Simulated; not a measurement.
# PtS2: N on a S site, part 3 of 4

What does N on a S site do to the electrons of PtS2 (P-3m1 host)? The defect is relaxed in a supercell and its densities are compared with the perfect crystal's.

DFT PBE, scalar-relativistic, plane waves, PAW.

### Step 4. The neutral defect

File input.yaml:

```yaml
crystal:
  lattice:
    - [10.6296, 0.0, 0.0]
    - [-5.3148, 9.205504, 0.0]
    - [0.0, 0.0, 10.0776]
  atoms:
    - { symbol: Pt, position: [0.0041419961, 0.0082625233, 0.0006047431], spin: 0.2 }
    - { symbol: Pt, position: [0.0001258139, 0.0003406658, 0.4984582453] }
    - { symbol: Pt, position: [0.0041396691, 0.3293069491, 0.0007086799], spin: 0.2 }
    - { symbol: Pt, position: [0.0001453617, 0.3336609405, 0.4984430635] }
    - { symbol: Pt, position: [0.0003518411, 0.6668866447, 0.0081747224] }
    - { symbol: Pt, position: [0.0001087397, 0.6669884226, 0.4974929233] }
    - { symbol: Pt, position: [0.3331827751, 0.0002907752, 0.0032616097] }
    - { symbol: Pt, position: [0.3332972433, 0.0004981487, 0.4961608969] }
    - { symbol: Pt, position: [0.3251825256, 0.3293467387, 0.0006408798], spin: 0.2 }
    - { symbol: Pt, position: [0.3334330963, 0.3336501234, 0.4984292429] }
    - { symbol: Pt, position: [0.3331920647, 0.6663904692, 0.0032539851] }
    - { symbol: Pt, position: [0.3333134561, 0.6666996001, 0.4961469534] }
    - { symbol: Pt, position: [0.6670807631, 0.0002750749, 0.0033061124] }
    - { symbol: Pt, position: [0.6671237309, 0.0004979769, 0.4961433858] }
    - { symbol: Pt, position: [0.6665587153, 0.3330997942, 0.0082540628] }
    - { symbol: Pt, position: [0.6668090072, 0.3336969302, 0.4974995438] }
    - { symbol: Pt, position: [0.6665256772, 0.6669091354, 0.0082061302] }
    - { symbol: Pt, position: [0.6667972284, 0.666982269, 0.4975021639] }
    - { symbol: "N", position: [0.1111593468, 0.2222755615, 0.0741125561], spin: 0.51 }
    - { symbol: S, position: [0.1112205666, 0.2225432219, 0.6213291562] }
    - { symbol: S, position: [0.1121008259, 0.5510891328, 0.12629017] }
    - { symbol: S, position: [0.1117709733, 0.5565436814, 0.6201918996] }
    - { symbol: S, position: [0.1120166403, 0.8944609236, 0.1262265353] }
    - { symbol: S, position: [0.1117536274, 0.8890611933, 0.6202125788] }
    - { symbol: S, position: [0.4389583171, 0.2214107165, 0.126270649] }
    - { symbol: S, position: [0.4447042679, 0.2220324805, 0.6201951649] }
    - { symbol: S, position: [0.4389602084, 0.551072322, 0.1262834521] }
    - { symbol: S, position: [0.4446879052, 0.5565277512, 0.6201831826] }
    - { symbol: S, position: [0.4444651915, 0.8889837313, 0.1262486256] }
    - { symbol: S, position: [0.4445863625, 0.889247803, 0.6177288738] }
    - { symbol: S, position: [0.7824237132, 0.2214042578, 0.1263077187] }
    - { symbol: S, position: [0.7772442808, 0.2220214593, 0.6201695956] }
    - { symbol: S, position: [0.7778345879, 0.555666958, 0.1306886255] }
    - { symbol: S, position: [0.7779025604, 0.555875544, 0.6208119692] }
    - { symbol: S, position: [0.7824253149, 0.8944830122, 0.1262707929] }
    - { symbol: S, position: [0.7772415554, 0.8890685485, 0.6201989557] }
    - { symbol: S, position: [0.2213346619, 0.112440769, 0.37492467] }
    - { symbol: S, position: [0.2232698541, 0.1102713804, 0.8759661843] }
    - { symbol: S, position: [0.2213380225, 0.4427675399, 0.374917023] }
    - { symbol: S, position: [0.2232134261, 0.4464739571, 0.875977057] }
    - { symbol: S, position: [0.2217282461, 0.7778116035, 0.3739859618] }
    - { symbol: S, position: [0.2211274549, 0.7773262406, 0.8822031906] }
    - { symbol: S, position: [0.5559945371, 0.1120797496, 0.3739506147] }
    - { symbol: S, position: [0.5562033003, 0.1123732094, 0.8821988974] }
    - { symbol: S, position: [0.5553037868, 0.4445774795, 0.3757322989] }
    - { symbol: S, position: [0.5546861272, 0.4440774634, 0.8876005424] }
    - { symbol: S, position: [0.5560088828, 0.7778089414, 0.373999358] }
    - { symbol: S, position: [0.5562031564, 0.7773398597, 0.8822074394] }
    - { symbol: S, position: [0.8910257996, 0.1124350065, 0.3749002998] }
    - { symbol: S, position: [0.8869885772, 0.1102412924, 0.8760176533] }
    - { symbol: S, position: [0.8892115652, 0.4445871968, 0.3757217544] }
    - { symbol: S, position: [0.8894069811, 0.4440213522, 0.887634366] }
    - { symbol: S, position: [0.8891895902, 0.7784700989, 0.3757395945] }
    - { symbol: S, position: [0.8893376649, 0.7787244483, 0.8875816123] }
magnetization:
  spin_polarized: true
basis:
  ecutwfc: 420
  fft_grid_basis: typed
kpoints:
  mp_grid: { grid: [3, 3, 1] }
hamiltonian:
  xc: pbe
  pseudopotentials: { kind: paw }
scf:
  occupations: { method: gaussian, width: 0.05 }
output:
  forces: true
  stress: false
  eigenvalues: true
  bader: true
  write_density: true
  volumetric_format: npy
  populations: true
```

Started as:

```sh
$ dft run input.yaml --threads 8 --pin off --max-ram 16384MiB --backend cpu --events-out ev --progress --plain --runs-dir out
```

Log, shortened:

```text
Warning: RAYON_NUM_THREADS=8 ignored (pool sized by the plan → 8); use --threads N
[...]
Pseudopotentials: kind: paw
Pseudopotential: Pt, paw, valence charge 18, recommended cutoff 420 eV (normal), Pt.paw
Pseudopotential: N, paw, valence charge 5, recommended cutoff 420 eV (normal), N.paw
Pseudopotential: S, paw, valence charge 6, recommended cutoff 420 eV (normal), S.paw
Functional definition: PBE
[...]
Crystal: 54 atoms, lattice volume = 986.101 Å³
[...]
    43      S     -0.2366     0.0057     0.0005
    44      S     -0.2265     0.0058     0.0063
    45      S     -0.2300     0.0057     0.0122
    46      S     -0.2269     0.0057     0.0055
    47      S     -0.2366     0.0057     0.0005
    48      S     -0.2217     0.0058     0.0074
    49      S     -0.2168     0.0060     0.0073
    50      S     -0.2265     0.0058     0.0063
    51      S     -0.2299     0.0058     0.0123
    52      S     -0.2265     0.0058     0.0063
    53      S     -0.2300     0.0057     0.0122
  estimated error of the sums over rays = 6.4e-4 e
```

Wall time 3.2 min (8 threads of Arm Neoverse V2, shared host); peak memory 11 GiB.

Spin density, up less down.

Spin density, up less down in a lattice plane of the grid's cell (edges 10.63 and 10.08 Å, at 0.221 of the third edge), which holds N and S.

Ten even steps from ' ' (0.00 e/Å³) to '@' (0.96 e/Å³):
```
                                                
                                                
                                                
                                                
                                                
                                                
                                                
                                                
                                                
                                                
                                                
                                                
                                                
                                                
    ....                                        
    **@@..                                      
    --++                                        
    ....                                        
```
Columns run along the first of these edges and rows up along the second, over one cell in 24 and 18 even steps from the bottom left corner. Atoms in the plane (fractional): N at (0.11, 0.07), S at (0.11, 0.62), S at (0.44, 0.13), S at (0.44, 0.62), S at (0.78, 0.13), S at (0.78, 0.62).

> How large is the moment, and where does it sit?

The supercell carries 1.0 μB. The unpaired spin is localised: about 75 % lies on the atoms within 3.2 Å of the site, which are 15 % of all atoms; mostly on the N atom at the site (60 %).

Density of the defect cell less that of the perfect one in a lattice plane of the grid's cell (edges 10.63 and 10.08 Å, at 0.221 of the third edge), which holds N and S.

Values in e/Å³, 12 rows by 12 columns:
```
-0.01  0.01  0.01 -0.03 -0.03  0.00 -0.01 -0.04 -0.02  0.00 -0.01 -0.04
 0.02  0.00  0.01  0.03  0.03  0.00  0.00  0.02  0.01  0.00  0.01  0.04
 0.01  0.04  0.03  0.01  0.01  0.03  0.02  0.01  0.01  0.03  0.02  0.01
 0.02  0.00  0.07  0.01  0.02  0.00  0.08  0.01  0.02  0.00  0.06  0.01
-0.02  0.07 -0.05 -0.01 -0.02  0.07 -0.04 -0.02 -0.02  0.06 -0.04 -0.01
-0.02 -0.06 -0.04 -0.03 -0.02 -0.05 -0.04 -0.03 -0.02 -0.05 -0.04 -0.03
-0.01  0.00  0.00 -0.02 -0.02  0.00  0.00 -0.03 -0.01  0.00  0.00 -0.03
 0.04  0.00  0.01  0.06  0.03  0.01  0.01  0.06  0.04  0.01  0.01  0.05
-0.01 -0.12 -0.08  0.01  0.02  0.08  0.04  0.02  0.02  0.06  0.06  0.02
-0.12 -0.82 -0.63 -0.04  0.07 -0.04  0.04  0.01  0.01 -0.03  0.18  0.02
-0.11  2.28  0.52 -0.03  0.02  0.07 -0.16  0.02 -0.04  0.12 -0.03  0.02
 0.07  0.34  0.17  0.11 -0.03 -0.09 -0.07 -0.02 -0.02 -0.09 -0.06  0.01
```
Columns run along the first of these edges and rows up along the second, over one cell in 12 and 12 even steps from the bottom left corner. Atoms in the plane (fractional): N at (0.11, 0.07), S at (0.11, 0.62), S at (0.44, 0.13), S at (0.44, 0.62), S at (0.78, 0.13), S at (0.78, 0.62).

(Continued in part 4 of 4.)
